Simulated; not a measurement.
# F2 on Mo (110), part 3 of 4

Aim: for Mo, adsorb F2 from several starts and take the binding apart.

DFT PBE+D3(BJ), scalar-relativistic, plane waves, PAW. The steps go on from the part before.

### Step 4. F2, tilted, over a bridge (Mo-Mo) site

The COD entry's cell or inner coordinates are ideal or old and differ from later refinements, so a difference from it is no clean test against experiment.

Contents of input.yaml:

```yaml
crystal:
  lattice:
    - [5.4216946106, 0.0, 0.0]
    - [-1.8072315369, 5.1116226996, 0.0]
    - [0.0, 0.0, 22.5499951124]
  atoms:
    - { symbol: Mo, position: [0.25, 0.25, 0.3547672609] }
    - { symbol: Mo, position: [0.25, 0.75, 0.3547672609] }
    - { symbol: Mo, position: [0.75, 0.25, 0.3547672609] }
    - { symbol: Mo, position: [0.75, 0.75, 0.3547672609] }
    - { symbol: Mo, position: [0.5, 0.5, 0.4498384864] }
    - { symbol: Mo, position: [0.5, 0.0, 0.4498384864] }
    - { symbol: Mo, position: [0.0, 0.5, 0.4498384864] }
    - { symbol: Mo, position: [0.0, 0.0, 0.4498384864] }
    - { symbol: Mo, position: [0.75, 0.75, 0.5449035621] }
    - { symbol: Mo, position: [0.75, 0.25, 0.5449035621] }
    - { symbol: Mo, position: [0.25, 0.75, 0.5449035621] }
    - { symbol: Mo, position: [0.25, 0.25, 0.5449035621] }
    - { symbol: F, position: [1.0, 0.75, 0.6743936124] }
    - { symbol: F, position: [1.2420064671, 0.955379612, 0.6798570282] }
basis:
  ecutwfc: 420
kpoints:
  mp_grid: { grid: [4, 4, 1] }
hamiltonian:
  xc: pbe
  dispersion: d3bj
scf:
  occupations: { method: gaussian, width: 0.1 }
output:
  forces: true
  eigenvalues: true
  write_density: true
  write_potential: true
  elf: true
  volumetric_format: npy
relax:
  adjacent_minimum: "off"
  f_tol: 0.04
  max_steps: 100
  constraints: [{ sites: [0, 1, 2, 3] }]
efield:
  axis: 3
  dipole_correction: true
  ramp_width: 0.04
```

The run is started by

```console
$ dft run input.yaml --threads 4 --pin off --max-ram 10240MiB --backend cpu --events-out ev --progress --plain --runs-dir out
```

Output:

```text
Warning: RAYON_NUM_THREADS=4 ignored (pool sized by the plan → 4); use --threads N
Engine: dft, x86_64-unknown-linux-gnu
Pseudopotentials: kind: paw
Pseudopotential: Mo, paw, valence charge 14, recommended cutoff 420 eV (normal), Mo.paw
Pseudopotential: F, paw, valence charge 7, recommended cutoff 420 eV (normal), F.paw
Functional definition: PBE
  parameter kappa = 0.804
  parameter beta = 0.06672455060314922
  exchange = pbe_x(kappa = kappa, mu = beta*pi^2/3)
  correlation = pbe_c(beta = beta)
Crystal: 14 atoms, lattice volume = 624.943 Å³
Basis set: ecut = 420 eV, 12163 PW (Γ), exchange–correlation on 80×80×320 points (8 copies of the dense FFT grid, shifted against one another)
Bands: 110, of which v1, the nominal top of the filled ones, is band 91 counted from 1 (90 counted from 0)
Symmetry: 1 space group operations
Space group: P1 (ITA 1), of the structure as read, at distance tolerance 8.5e-5 Å
k-points: 10 of 16 (time reversal used)
Non-local potential: Mo, projectors of the file, l = 0: 3, l = 1: 2, l = 2: 2, l = 3: 1
Non-local potential: F, projectors of the file, l = 0: 2, l = 1: 2, l = 2: 1
PAW form: soft (Blöchl's): semilocal exchange-correlation on the pseudo side does not see the compensation charge
PAW one-centre angular grid: Mo, 590 points (default); XC on 64 Gauss nodes
PAW one-centre angular grid: F, 110 points (default); XC on 64 Gauss nodes
Initial density: superposition of atomic densities (neutral atoms: chi_scale 0, normalization atom), corrected by the library's trained network
Initial wavefunctions: pseudopotential atomic-orbital guess
Functional: x = pbe(κ = 0.804, μ = 0.2195149727645171), c = pbe(β = 0.06672455060314922)
SCF iter   1: F=—  HF=-61079.525376 eV  |F-HF|=—  |Δ(HF+E_count)|=         —  Δρ=6.18e-3  dr2=1.84e0  ethr=1.77e-3  p=-0.201 e·Å  D=-5.81e-2 V/Å  ΔV_dip=1.31 eV  dr2_dipole=7.27e-1  V_vac-E_F(+/−)=6.00/4.69 eV  ⟨swp⟩=9.3  Hψ=5452  notcnv=0
efield: sawtooth ramp at fractional position 0.9973 (placed from the atoms, in the widest stretch of the axis that holds none; the zero of the levels goes with the place), width 0.0400; the density the first Hamiltonian is built on has a dipole p = -0.201 e·Å; the dipole correction subtracts the counter field D = -5.81e-2 V/Å, which shifts the + side's vacuum level by +1.31 eV against the − side's; the planar-averaged density in the ramp window peaks in size at 4.7e-5 e/Å³
preconditioner: auto → LDOS  [metal: Δε(μ)=0.059 eV  Ē_g=4.193 eV  σ=0.100 eV  W_gap=0.32  n_scr=106 (ndim 8)  ℏωp=13.5 eV  f_vac=0.590  D(μ)=11.55/eV (n_scr^D=66)  β→1.0]
SCF iter   2: F=—  HF=-61079.578427 eV  |F-HF|=—  |Δ(HF+E_count)|=   5.31e-2  Δρ=2.78e-2  dr2=9.69e0  ethr=1.01e-3  p=-0.122 e·Å  D=-3.53e-2 V/Å  ΔV_dip=0.80 eV  dr2_dipole=3.11e0  V_vac-E_F(+/−)=5.60/4.80 eV  ⟨swp⟩=2.0  Hψ=1318  notcnv=0  defer=47  recentre
SCF iter   3: F=—  HF=-61079.483333 eV  |F-HF|=—  |Δ(HF+E_count)|=   9.51e-2  Δρ=3.77e-3  dr2=5.63e-1  ethr=1.01e-3  p=-0.183 e·Å  D=-5.29e-2 V/Å  ΔV_dip=1.19 eV  dr2_dipole=2.65e-1  V_vac-E_F(+/−)=5.90/4.70 eV  ⟨swp⟩=2.0  Hψ=1086  notcnv=0  defer=47
SCF iter   4: F=—  HF=-61079.487191 eV  |F-HF|=—  |Δ(HF+E_count)|=   3.86e-3  Δρ=1.71e-3  dr2=9.24e-2  ethr=3.09e-4  p=-0.156 e·Å  D=-4.53e-2 V/Å  ΔV_dip=1.02 eV  dr2_dipole=1.57e-2  V_vac-E_F(+/−)=5.74/4.72 eV  ⟨swp⟩=1.2  Hψ=1272  notcnv=0  defer=2
SCF iter   5: F=—  HF=-61079.483546 eV  |F-HF|=—  |Δ(HF+E_count)|=   3.64e-3  Δρ=5.07e-4  dr2=5.84e-3  ethr=5.07e-5  p=-0.152 e·Å  D=-4.41e-2 V/Å  ΔV_dip=1.00 eV  dr2_dipole=3.21e-4  V_vac-E_F(+/−)=5.72/4.72 eV  ⟨swp⟩=1.6  Hψ=1124  notcnv=0  defer=2
SCF iter   6: F=—  HF=-61079.485724 eV  |F-HF|=—  |Δ(HF+E_count)|=   2.18e-3  Δρ=4.76e-4  dr2=4.34e-3  ethr=3.21e-6  p=-0.151 e·Å  D=-4.36e-2 V/Å  ΔV_dip=0.98 eV  dr2_dipole=1.03e-3  V_vac-E_F(+/−)=5.70/4.72 eV  ⟨swp⟩=2.8  Hψ=1537  notcnv=0  defer=2
SCF iter   7: F=—  HF=-61079.485832 eV  |F-HF|=—  |Δ(HF+E_count)|=   1.08e-4  Δρ=3.43e-4  dr2=2.14e-3  ethr=2.38e-6  p=-0.151 e·Å  D=-4.37e-2 V/Å  ΔV_dip=0.99 eV  dr2_dipole=5.43e-4  V_vac-E_F(+/−)=5.70/4.72 eV  ⟨swp⟩=1.0  Hψ=1018  notcnv=0  defer=3
SCF iter   8: F=—  HF=-61079.485827 eV  |F-HF|=—  |Δ(HF+E_count)|=   5.04e-6  Δρ=1.75e-4  dr2=4.98e-4  ethr=1.17e-6  p=-0.151 e·Å  D=-4.38e-2 V/Å  ΔV_dip=0.99 eV  dr2_dipole=1.27e-4  V_vac-E_F(+/−)=5.70/4.72 eV  ⟨swp⟩=1.4  Hψ=1015  notcnv=0  defer=3
SCF iter   9: F=-61079.485781 eV  HF=-61079.485822 eV  |F-HF|=4.11e-5  |Δ(HF+E_count)|=   5.07e-6  Δρ=6.09e-5  dr2=3.68e-5  ethr=2.20e-8  p=-0.151 e·Å  D=-4.38e-2 V/Å  ΔV_dip=0.99 eV  dr2_dipole=9.74e-6  V_vac-E_F(+/−)=5.70/4.72 eV  ⟨swp⟩=21.9  Hψ=11454  notcnv=0
SCF 1 converged in 9 iterations: F = -61079.485781 eV  dr2 = 3.68e-5
relax step   1: F+E_penalty+E_count = -61079.48578113 eV  Δ(F+E_penalty+E_count) = +0.000e0 eV  max|allowed force component| = 2.773e0 eV/Å  Δτ_max = 0.0000 Å  (9 SCF iters, dr2 threshold 4.00e-5 eV, accepted)
[... from here on, the SCF cycles and remarks between the steps are left out ...]
relax step   2: F+E_penalty+E_count = -61079.81026735 eV  Δ(F+E_penalty+E_count) = -3.245e-1 eV  max|allowed force component| = 2.574e0 eV/Å  Δτ_max = 0.1947 Å  (12 SCF iters, dr2 threshold 1.00e-4 eV, accepted)
relax step   3: F+E_penalty+E_count = -61080.26378014 eV  Δ(F+E_penalty+E_count) = -4.535e-1 eV  max|allowed force component| = 2.577e0 eV/Å  Δτ_max = 0.1948 Å  (14 SCF iters, dr2 threshold 1.00e-4 eV, accepted)
relax step   4: F+E_penalty+E_count = -61080.95593925 eV  Δ(F+E_penalty+E_count) = -6.922e-1 eV  max|allowed force component| = 3.164e0 eV/Å  Δτ_max = 0.1946 Å  (12 SCF iters, dr2 threshold 1.00e-4 eV, accepted)
relax step   5: F+E_penalty+E_count = -61081.95773917 eV  Δ(F+E_penalty+E_count) = -1.002e0 eV  max|allowed force component| = 3.833e0 eV/Å  Δτ_max = 0.1944 Å  (10 SCF iters, dr2 threshold 1.00e-4 eV, accepted)
relax step   6: F+E_penalty+E_count = -61083.19195128 eV  Δ(F+E_penalty+E_count) = -1.234e0 eV  max|allowed force component| = 3.322e0 eV/Å  Δτ_max = 0.1945 Å  (9 SCF iters, dr2 threshold 1.00e-4 eV, accepted)
relax step   7: F+E_penalty+E_count = -61084.21946317 eV  Δ(F+E_penalty+E_count) = -1.028e0 eV  max|allowed force component| = 1.886e0 eV/Å  Δτ_max = 0.1945 Å  (5 SCF iters, dr2 threshold 1.00e-4 eV, accepted)
relax step   8: F+E_penalty+E_count = -61085.00967274 eV  Δ(F+E_penalty+E_count) = -7.902e-1 eV  max|allowed force component| = 2.442e0 eV/Å  Δτ_max = 0.1951 Å  (6 SCF iters, dr2 threshold 1.00e-4 eV, accepted)
relax step   9: F+E_penalty+E_count = -61085.77902000 eV  Δ(F+E_penalty+E_count) = -7.693e-1 eV  max|allowed force component| = 2.535e0 eV/Å  Δτ_max = 0.1961 Å  (5 SCF iters, dr2 threshold 1.00e-4 eV, accepted)
relax step  10: F+E_penalty+E_count = -61086.39449638 eV  Δ(F+E_penalty+E_count) = -6.155e-1 eV  max|allowed force component| = 1.819e0 eV/Å  Δτ_max = 0.1908 Å  (6 SCF iters, dr2 threshold 1.00e-4 eV, accepted)
relax step  11: F+E_penalty+E_count = -61086.73640453 eV  Δ(F+E_penalty+E_count) = -3.419e-1 eV  max|allowed force component| = 1.279e0 eV/Å  Δτ_max = 0.2000 Å  (6 SCF iters, dr2 threshold 1.00e-4 eV, accepted)
relax step  12: F+E_penalty+E_count = -61087.01321611 eV  Δ(F+E_penalty+E_count) = -2.768e-1 eV  max|allowed force component| = 4.934e-1 eV/Å  Δτ_max = 0.1947 Å  (5 SCF iters, dr2 threshold 1.00e-4 eV, accepted)
relax step  13: F+E_penalty+E_count = -61087.12833054 eV  Δ(F+E_penalty+E_count) = -1.151e-1 eV  max|allowed force component| = 2.326e-1 eV/Å  Δτ_max = 0.1970 Å  (6 SCF iters, dr2 threshold 3.62e-5 eV, accepted)
relax step  14: F+E_penalty+E_count = -61087.16056443 eV  Δ(F+E_penalty+E_count) = -3.223e-2 eV  max|allowed force component| = 1.464e-1 eV/Å  Δτ_max = 0.2000 Å  (7 SCF iters, dr2 threshold 8.05e-6 eV, accepted)
relax step  15: F+E_penalty+E_count = -61087.18167690 eV  Δ(F+E_penalty+E_count) = -2.111e-2 eV  max|allowed force component| = 9.586e-2 eV/Å  Δτ_max = 0.2000 Å  (7 SCF iters, dr2 threshold 4.76e-6 eV, accepted)
relax step  16: F+E_penalty+E_count = -61087.18658699 eV  Δ(F+E_penalty+E_count) = -4.910e-3 eV  max|allowed force component| = 1.955e-1 eV/Å  Δτ_max = 0.1413 Å  (7 SCF iters, dr2 threshold 3.64e-6 eV, accepted)
relax step  17: F+E_penalty+E_count = -61087.19725869 eV  Δ(F+E_penalty+E_count) = -1.067e-2 eV  max|allowed force component| = 2.219e-2 eV/Å  Δτ_max = 0.1008 Å  (6 SCF iters, dr2 threshold 1.64e-5 eV, accepted)
relax step  18: F+E_penalty+E_count = -61087.19726465 eV  Δ(F+E_penalty+E_count) = -5.956e-6 eV  max|allowed force component| = 2.211e-2 eV/Å  Δτ_max = 0.0000 Å  (5 SCF iters, accepted)
relax step  19: F+E_penalty+E_count = -61087.19616353 eV  Δ(F+E_penalty+E_count) = +1.101e-3 eV  max|allowed force component| = 7.809e-2 eV/Å  Δτ_max = 0.0743 Å  (8 SCF iters, rejected (line search))
relax step  20: F+E_penalty+E_count = -61087.19748839 eV  Δ(F+E_penalty+E_count) = -2.237e-4 eV  max|allowed force component| = 4.837e-2 eV/Å  Δτ_max = 0.0368 Å  (7 SCF iters, accepted)
relax step  21: F+E_penalty+E_count = -61087.19768528 eV  Δ(F+E_penalty+E_count) = -1.969e-4 eV  max|allowed force component| = 4.263e-3 eV/Å  Δτ_max = 0.0114 Å  (5 SCF iters, dr2 threshold 2.32e-6 eV, accepted)
relax step  22: F+E_penalty+E_count = -61087.19768561 eV  Δ(F+E_penalty+E_count) = -3.293e-7 eV  max|allowed force component| = 4.292e-3 eV/Å  Δτ_max = 0.0000 Å  (3 SCF iters, accepted)
SCF converged after 3 iterations
Free energy (F): -61087.197686 eV
Harris-Foulkes:  -61087.197686 eV  (|F-HF|=2.74e-8)
Internal energy: -61087.164806 eV  (E = F + TS)
E sigma→0 (E₀):  -61087.181246 eV
Entropy (-TS):   -0.032879 eV (-2.349 meV/atom)
Fermi energy:    3.147687 eV
Dipole field:    D = -0.035046 V/Å  (p = -0.121038 e·Å, saw-weighted, corrected)
Work function:   Φ+ = 5.4080 eV   Φ− = 4.6177 eV
Levels:          The Fermi level and band energies are counted from a zero that moves with the ramp; work functions are not
--- Per-component energies (eV) ---
  E_band       = -3769.694041
  E_kinetic    = 5703.922534
  E_local      = -204898.681528  (includes V_loc(G=0)·N_el)
  E_nonlocal   = 1871.334804
  E_hartree    = 99184.113582
  E_xc         = -2354.502333
  E_vxc        = -2943.105886  (∫ρ·V_xc dr)
  E_paw        = -38819.063899  (= ΣΔE_a)
  E_vpaw       = -1863.653223  (= ΣTr[D̂ρ^β])
  E_aug_tail   = 0.004609  (compensation charges beyond the density's cutoff)
  E_efield     = 0.002121  (sawtooth field / dipole correction)
  E_vefield    = -7.746758  (∫n·V_field dr)
  E_ewald      = 78231.683344
  E_disp       = -5.978041  (pairwise vdW)
  E_smearing   = -0.032879  (= −TS)
  E_closure    = -0.000000  (closes the sum)
  Σ components = -61087.197686   (vs F -61087.197686, Δ=0.00e0)
--- Forces (eV/Å), atoms counted from 1 ---
  atom   1  Mo    -0.01611695    -0.12142207    -0.00001316
  atom   2  Mo     0.01716545     0.12054204     0.00061534
  atom   3  Mo     0.01693600     0.11992779     0.00093536
  atom   4  Mo    -0.01639693    -0.12071004     0.00159027
  atom   5  Mo     0.00092263     0.00152725    -0.00079039
  atom   6  Mo     0.00233492    -0.00429248    -0.00175426
  atom   7  Mo    -0.00102409     0.00337237     0.00187977
  atom   8  Mo    -0.00313241    -0.00078890    -0.00112027
  atom   9  Mo    -0.00240298     0.00245081     0.00054773
  atom  10  Mo     0.00092946    -0.00052082    -0.00093669
  atom  11  Mo     0.00110874     0.00090228     0.00027329
  atom  12  Mo     0.00059411    -0.00034897    -0.00057390
  atom  13  F     -0.00063750    -0.00115433    -0.00041765
  atom  14  F     -0.00021988     0.00052616    -0.00019402
  max |Σ_I F_I| component: 6.06e-5 eV/Å
--- Band table (eV; the first three rows and the last of 10) ---
  k-point 0: bands = ["-58.1222", "-57.9709", "-57.9016", "-57.8897", "-57.8690", "-57.8242", "-57.7811", "-57.7748", "-57.6732", "-57.6730", "-57.6571", "-57.5553", "-32.9264", "-32.8775", "-32.7983", "-32.7812", "-32.7407", "-32.6760", "-32.6451", "-32.4705", "-32.4384", "-32.3448", "-32.3134", "-32.2363", "-32.0973", "-32.0129", "-31.9658", "-31.9461", "-31.8655", "-31.8295", "-31.8135", "-31.8132", "-31.7785", "-31.7657", "-31.7512", "-31.5274", "-31.4921", "-31.4774", "-31.4361", "-31.4203", "-31.4084", "-31.4026", "-31.2791", "-31.2727", "-31.2396", "-31.2169", "-31.1721", "-31.1650", "-21.1912", "-21.1135", "-3.8069", "-3.5719", "-3.5316", "-3.2314", "-3.0682", "-3.0593", "-2.6545", "-1.9855", "-1.9216", "-1.8431", "-1.7417", "-1.7008", "-1.4354", "-1.3835", "-1.3822", "-1.2379", "-0.6754", "-0.5133", "-0.3337", "-0.1295", "-0.0031", "-0.0001", "0.1609", "0.1876", "0.3490", "0.5556", "0.7755", "0.9112", "1.0011", "1.5381", "1.7598", "1.8714", "2.2039", "2.2987", "2.4164", "2.7986", "3.1629", "3.5858", "3.6990", "3.9849", "4.1420", "4.2947", "4.4345", "4.4477", "4.5237", "4.6743", "4.7801", "4.7823", "4.8893", "4.8914", "4.9421", "4.9523", "5.0166", "5.1837", "5.3303", "5.3992", "5.4881", "5.5608", "5.6862", "5.8699"]
[... 3 lines left out ...]
--- Relaxed structure (22 steps of the walk, 21 accepted, 0 SCFs on fresh bases) ---
  F+E_penalty+E_count = -61087.19768561 eV   max|allowed force component| = 4.292e-3 eV/Å
  atoms:
    - { symbol: Mo, position: [0.25, 0.25, 0.35476726089999994] }
    - { symbol: Mo, position: [0.24999999999999997, 0.75, 0.35476726089999994] }
    - { symbol: Mo, position: [0.75, 0.25, 0.35476726089999994] }
    - { symbol: Mo, position: [0.75, 0.75, 0.35476726089999994] }
    - { symbol: Mo, position: [0.49764695114901947, 0.4944055420934549, 0.4500701209044354] }
    - { symbol: Mo, position: [0.5023291306370636, 0.005564962289566875, 0.45008006769490155] }
    - { symbol: Mo, position: [0.0023449982774061684, 0.5054620647151062, 0.45006378888141907] }
    - { symbol: Mo, position: [-0.002323558067968199, -0.0055929101097650855, 0.45007091694953544] }
    - { symbol: Mo, position: [0.7219480160795992, 0.7486196727592241, 0.547026592479789] }
    - { symbol: Mo, position: [0.7781845449931315, 0.2512216825171622, 0.5470644189737163] }
    - { symbol: Mo, position: [0.2781781346109614, 0.7512004907039536, 0.5470509348370822] }
    - { symbol: Mo, position: [0.2218872690535838, 0.24867287584936235, 0.547051323464165] }
    - { symbol: F, position: [0.7505974974798023, 0.5003241264542011, 0.6169584329349669] }
    - { symbol: F, position: [1.2504877179672054, 1.00020221744971, 0.6169555045071594] }
```

Run time: 3.6 min. Hardware: 4 threads of Intel Xeon 6975P-C (Granite Rapids), shared host; peak memory 1.8 GiB.

Step by step:

```
step  E - E(step 1) (eV/cell)  largest force component (eV/Å)
   1                   0.0000                          2.7734
   2                  -0.3245                          2.5737
   3                  -0.7780                          2.5773
   4                  -1.4702                          3.1642
   5                  -2.4720                          3.8329
   6                  -3.7062                          3.3218
   7                  -4.7337                          1.8858
   8                  -5.5239                          2.4418
   9                  -6.2932                          2.5353
  10                  -6.9087                          1.8186
  11                  -7.2506                          1.2793
  12                  -7.5274                          0.4934
  13                  -7.6425                          0.2326
  14                  -7.6748                          0.1464
  15                  -7.6959                          0.0959
  16                  -7.7008                          0.1955
  17                  -7.7115                          0.0222
  18                  -7.7115                          0.0221
  19                  -7.7104                          0.0781
  20                  -7.7117                          0.0484
  21                  -7.7119                          0.0043
  22                  -7.7119                          0.0043
```

Step 1 is the start. Step 19 was tried and not accepted.

Read from this run: work function 5.41 eV (top face), 4.62 eV (bottom face); dipole along +c -0.121 e·Å per cell.

Density in a lattice plane of the grid's cell (edges 5.42 and 22.55 Å, at 0.751 of the third edge), which holds Mo and F.

Ten even steps from ' ' (0.00 e/Å³) to '@' (6.38 e/Å³):
```
            
            
            
            
            
            
      ..    
      @@    
  %%##  ##%%
            
            
            
  %%%%  %%%%
            
            
            
            
            
            
            
```
Columns run along the first of these edges and rows up along the second, over one cell in 6 and 20 even steps from the bottom left corner. Atoms in the plane (fractional): Mo at (0.25, 0.35), Mo at (0.75, 0.35), Mo at (0.25, 0.55), F at (0.50, 0.62).

ELF in the same plane.

Ten even steps from ' ' (0.00) to '@' (0.78):
```
            
            
            
            
            
            
..  ==@@==  
++..--%%--..
==@@@@::@@@@
**----++----
------------
++----++----
==@@@@==@@@@
==....++....
..    ..    
            
            
            
            
            
```
Columns run along the first of these edges and rows up along the second, over one cell in 6 and 20 even steps from the bottom left corner. Atoms in the plane (fractional): Mo at (0.25, 0.35), Mo at (0.75, 0.35), Mo at (0.25, 0.55), F at (0.50, 0.62).

Both are smooth fields of the valence electrons: close to the nuclei they are not physical.

Maxima of ELF outside the ion cores: 0.84 beside F, off the lines to its neighbours, 0.6 Å from F; 0.57 outside the outer layer, 1.9 Å from Mo; 0.54 between the atoms, 1.7 Å from Mo.

(Continued in part 4 of 4.)
